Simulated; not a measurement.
# MgTl: response to strain

MgTl is deformed so: equal xx and yy strain of +2 %. What stress and forces result, by LAPW, PAW and all-electron datasets made for the crystal?

Program: an electronic-structure code. Level of theory: DFT LDA, scalar-relativistic. These are calculated values, not measurements.

### 1 The system as given

Symmetry: Pm-3m, No. 221, cubic system. Conventional cell: a = 3.635 Å, b = 3.635 Å, c = 3.635 Å, α = 90.00°, β = 90.00°, γ = 90.00°. Mg (site symmetry m-3m) is surrounded by 8 Tl at 3.15 Å. Tl (site symmetry m-3m) is surrounded by 8 Mg at 3.15 Å.

As a file:

```xyz
2
Lattice="3.6350 0.0000 0.0000 0.0000 3.6350 0.0000 0.0000 0.0000 3.6350" Properties=species:S:1:pos:R:3 pbc="T T T"
Mg    0.0000    0.0000    0.0000
Tl    1.8175    1.8175    1.8175
```

Atoms are numbered in the order of the input: Mg1, Tl2.

### 2 After the deformation

Space group Pm-3m before, P4/mmm after.

### 3 Full-potential LAPW

input.yaml

```yaml
crystal:
  lattice:
    - [3.7077, 0.0, 0.0]
    - [0.0, 3.7077, 0.0]
    - [0.0, 0.0, 3.635]
  atoms:
    - { symbol: Mg, position: [0.0, 0.0, 0.0] }
    - { symbol: Tl, position: [0.5, 0.5, 0.5] }
kpoints:
  mp_grid: { grid: [9, 9, 9] }
  band_path:
    path:
      - [0.0, 0.0, 0.0]
      - [0.0, 0.5, 0.0]
      - [0.5, 0.5, 0.0]
      - [0.0, 0.0, 0.0]
      - [0.0, 0.0, 0.5]
      - [0.0, 0.5, 0.5]
      - [0.5, 0.5, 0.5]
      - [0.0, 0.0, 0.5]
      - [0.0, 0.5, 0.0]
    npoints: 5
scf:
  occupations: { method: fermi_dirac, width: 0.05 }
hamiltonian:
  xc: lda
  pseudopotentials: { kind: all_electron, lapw: { basis_error: 0.0005 } }
output:
  forces: true
  stress: true
  eigenvalues: true
```

Command:

```
> dft run input.yaml --threads 1 --pin off --max-ram 3072MiB --backend cpu --events-out ev --progress --plain --runs-dir out
```

Output, cut to the lines that bear on the results:

```text
LAPW: plane waves up to 6.573 Å⁻¹, error target 5.0e-4 eV per atom; small_component_spin mean_spin; Mg in spheres of 1.422 Å, 10 of its electrons in bands, Dirac shells []; Tl in spheres of 1.768 Å, 35 of its electrons in bands, Dirac shells []
[...]
Pseudopotentials: kind: all_electron
Pseudopotential: Mg, LAPW, valence charge 10, Koelling and Harmon's equation, gaussian nucleus
Pseudopotential: Tl, LAPW, valence charge 35, Koelling and Harmon's equation, gaussian nucleus
Functional definition: SPW92
[...]
Crystal: 2 atoms, lattice volume = 49.970 Å³
Basis set: ecut = 164.63201114299113 eV, 251 PW (Γ), exchange–correlation at level 2
Bands: 27, of which v1, the nominal top of the filled ones, is band 23 counted from 1 (22 counted from 0)
Symmetry: 16 space group operations
Space group: P4/mmm (ITA 123), of the structure as read, at distance tolerance 3.7e-5 Å
k-points: 75 of 729
[...]
SCF iter   1: F=—  HF=-555908.407765 eV  |F-HF|=—  |Δ(HF+E_count)|=         —  Δρ=1.18e-2  dr2=1.54e-1  ethr=3.43e-4  ⟨swp⟩=2.7  Hψ=13003  notcnv=0
[...]
SCF iter  10: F=-555908.301597 eV  HF=-555908.301597 eV  |F-HF|=1.16e-10  |Δ(HF+E_count)|=   1.39e-7  Δρ=3.73e-6  dr2=6.06e-9  ethr=9.91e-11  ⟨swp⟩=2.0  Hψ=6033  notcnv=0
[...]
NSCF: frozen V_eff on 41 k-points
SCF converged after 10 iterations
Free energy (F): -555908.301597 eV
[...]
E sigma→0 (E₀):  -555908.297767 eV
Entropy (-TS):   -0.007660 eV (-3.830 meV/atom)
Fermi energy:    11.409804 eV
[...]
--- Forces (eV/Å), atoms counted from 1 ---
  atom   1  Mg    -0.00000000    -0.00000000     0.00000000
  atom   2  Tl     0.00000000    -0.00000000     0.00000000
[...]
--- Stress (GPa, compression-positive) ---
       -3.549850       0.000000       0.000000
        0.000000      -3.549850       0.000000
        0.000000       0.000000      -3.839712
  P = ⅓ Tr σ = -3.6465 GPa (-36.465 kbar)
--- Band table (eV; the first three rows and the last of 75) ---
[...]
```

Run time: 20 s. Hardware: 1 thread of Arm Neoverse V1, shared host; peak memory 0.37 GiB.

In short: pressure -3.65 GPa; no gap.

### 4 PAW on the default files

input.yaml

```yaml
crystal:
  lattice:
    - [3.7077, 0.0, 0.0]
    - [0.0, 3.7077, 0.0]
    - [0.0, 0.0, 3.635]
  atoms:
    - { symbol: Mg, position: [0.0, 0.0, 0.0] }
    - { symbol: Tl, position: [0.5, 0.5, 0.5] }
kpoints:
  mp_grid: { grid: [9, 9, 9] }
scf:
  occupations: { method: fermi_dirac, width: 0.05 }
hamiltonian:
  xc: lda
  pseudopotentials: { kind: paw }
output:
  forces: true
  stress: true
  eigenvalues: true
  efg: { contact_densities: true }
```

Command:

```
> dft run input.yaml --threads 1 --pin off --max-ram 3072MiB --backend cpu --events-out ev --progress --plain --runs-dir out
```

Output, cut to the lines that bear on the results:

```text
Tl: output.efg is read without spin–orbit coupling, which moves field gradients at and beside such atoms by some per cent and up to a factor of two; PAW files take it under magnetization.noncollinear and magnetization.spin_orbit
[...]
Pseudopotentials: kind: paw
Pseudopotential: Mg, paw, valence charge 10, recommended cutoff 420 eV (normal)
Pseudopotential: Tl, paw, valence charge 13, recommended cutoff 420 eV (normal)
[... 1 set-up line as earlier in the session ...]
[...]
Crystal: 2 atoms, lattice volume = 49.970 Å³
Basis set: ecut = 420 eV, 989 PW (Γ)
Bands: 16, of which v1, the nominal top of the filled ones, is band 12 counted from 1 (11 counted from 0)
[... 2 set-up lines as earlier in the session ...]
k-points: 75 of 729
[...]
  atom   1  Mg    -0.00000000     0.00000000     0.00000000
  atom   2  Tl     0.00000000     0.00000000     0.00000000
[...]
--- Stress (GPa, compression-positive) ---
       -3.563145       0.000000       0.000000
        0.000000      -3.563145       0.000000
        0.000000       0.000000      -3.852484
  P = ⅓ Tr σ = -3.6596 GPa (-36.596 kbar)
--- PAW observables at the nuclei: V_zz in 10²¹ V/m², potentials from the cell's mean, atoms counted from 1 ---
  atom   1  Mg V_zz =    -0.049179   η = 0.0000   by run symmetry: allowed
            electrostatic potential = -1103.243672 V   contact ρ = 7717.464186 e/Å³
  atom   2  Tl V_zz =    +1.055444   η = 0.0000   by run symmetry: allowed
            electrostatic potential = -17131.536933 V   contact ρ = 15225216.046546 e/Å³
--- Band table (eV; the first three rows and the last of 75) ---
  k-point 0: bands = ["-67.4734", "-34.8986", "-34.8986", "-34.8959", "-3.1555", "-3.1312", "-2.8343", "-2.8238", "-2.8238", "-0.8543", "10.7309", "10.7309", "11.1594", "11.4648", "13.7159", "13.9327"]
[...]
```

Run time: 5.1 s. Hardware: 1 thread of Arm Neoverse V1, shared host; peak memory 0.38 GiB.

Result: pressure -3.66 GPa; no gap; Vzz Mg1 -0.05 (η = 0.00), Tl2 1.06 (η = 0.00) (10²¹ V/m²).

### 5 All-electron PAW on datasets made for the crystal

input.yaml, as its differences from that of step 4:

```diff
@@ -14,3 +14,3 @@
   xc: lda
-  pseudopotentials: { kind: paw }
+  pseudopotentials: { kind: all_electron, datasets: crystal }
 output:
```

Command:

```
> dft run input.yaml --threads 1 --pin off --max-ram 3072MiB --backend cpu --events-out ev --progress --plain --runs-dir out
```

Output, cut to the lines that bear on the results:

```text
[...]
band count auto-derived: 14 (N_el = 15.0; filled up to band 8; 12 by the electrons, moments and atoms)
Tl: output.efg is read without spin–orbit coupling, which moves field gradients at and beside such atoms by some per cent and up to a factor of two; PAW files take it under magnetization.noncollinear and magnetization.spin_orbit
[...]
[... 1 set-up line as earlier in the session ...]
Pseudopotential: Mg, paw, valence charge 2, recommended cutoff 240 eV (normal), Koelling and Harmon's equation, gaussian nucleus
Pseudopotential: Tl, paw, valence charge 13, recommended cutoff 240 eV (normal), Koelling and Harmon's equation, gaussian nucleus
[... 1 set-up line as earlier in the session ...]
[...]
Crystal: 2 atoms, lattice volume = 49.970 Å³
Basis set: ecut = 240 eV, 437 PW (Γ)
Bands: 14, of which v1, the nominal top of the filled ones, is band 8 counted from 1 (7 counted from 0)
[... 1 set-up line as earlier in the session ...]
[...]
--- Forces (eV/Å), atoms counted from 1 ---
  atom   1  Mg     0.00000000     0.00000000     0.00000000
  atom   2  Tl     0.00000000    -0.00000000     0.00000000
[...]
--- Stress (GPa, compression-positive) ---
       -3.550137       0.000000       0.000000
        0.000000      -3.550137       0.000000
        0.000000       0.000000      -3.839992
  P = ⅓ Tr σ = -3.6468 GPa (-36.468 kbar)
--- PAW observables at the nuclei: V_zz in 10²¹ V/m², potentials from the cell's mean, atoms counted from 1 ---
  atom   1  Mg V_zz =    -0.052718   η = 0.0000   by run symmetry: allowed
            electrostatic potential = -1101.307264 V   contact ρ = 7721.745009 e/Å³
  atom   2  Tl V_zz =    +1.061970   η = 0.0000   by run symmetry: allowed
            electrostatic potential = -17125.037395 V   contact ρ = 15214713.584035 e/Å³
--- Band table (eV; the first three rows and the last of 75) ---
  k-point 0: bands = ["-0.2751", "-0.2510", "0.0466", "0.0573", "0.0573", "2.0235", "13.6083", "13.6083", "14.0368", "14.3466", "16.5947", "16.8115"]
[...]
```

Run time: 8.4 s. Hardware: 1 thread of Arm Neoverse V1, shared host; peak memory 0.43 GiB.

Read from it: pressure -3.65 GPa; no gap; Vzz Mg1 -0.05 (η = 0.00), Tl2 1.06 (η = 0.00) (10²¹ V/m²).

### 6 Side by side

Stress (GPa, compression positive):

```
          method     xx     yy     zz    yz    xz    xy
            LAPW  -3.55  -3.55  -3.84  0.00  0.00  0.00
             PAW  -3.56  -3.56  -3.85  0.00  0.00  0.00
crystal datasets  -3.55  -3.55  -3.84  0.00  0.00  0.00
```

| method | pressure (GPa) | Vzz Mg1 (10²¹ V/m²) | Vzz Tl2 (10²¹ V/m²) | SCF cycles, all passes |
| --- | --- | --- | --- | --- |
| LAPW | -3.65 | – | – | 10 |
| PAW | -3.66 | -0.05 | 1.06 | 7 |
| crystal datasets | -3.65 | -0.05 | 1.06 | 8 |

### 7 Summary of results

```
                                 quantity                                              value
                                 pressure  LAPW -3.65, PAW -3.66, crystal datasets -3.65 GPa
largest shear or deviatoric stress (LAPW)                                           0.19 GPa
```

What this shows: The largest part of the stress beyond the pressure is 0.19 GPa in size, in the zz component; the atoms are carried along and not relaxed. No run of the undeformed cell stands beside it, so the pressure holds what the given cell had before the change. PAW: stress within 0.01 GPa of LAPW. Crystal datasets: stress within 0.01 GPa of LAPW. Spin-orbit coupling is left out, though the cell holds Tl; in elements this heavy it can shift bands and gaps by tenths of an eV.
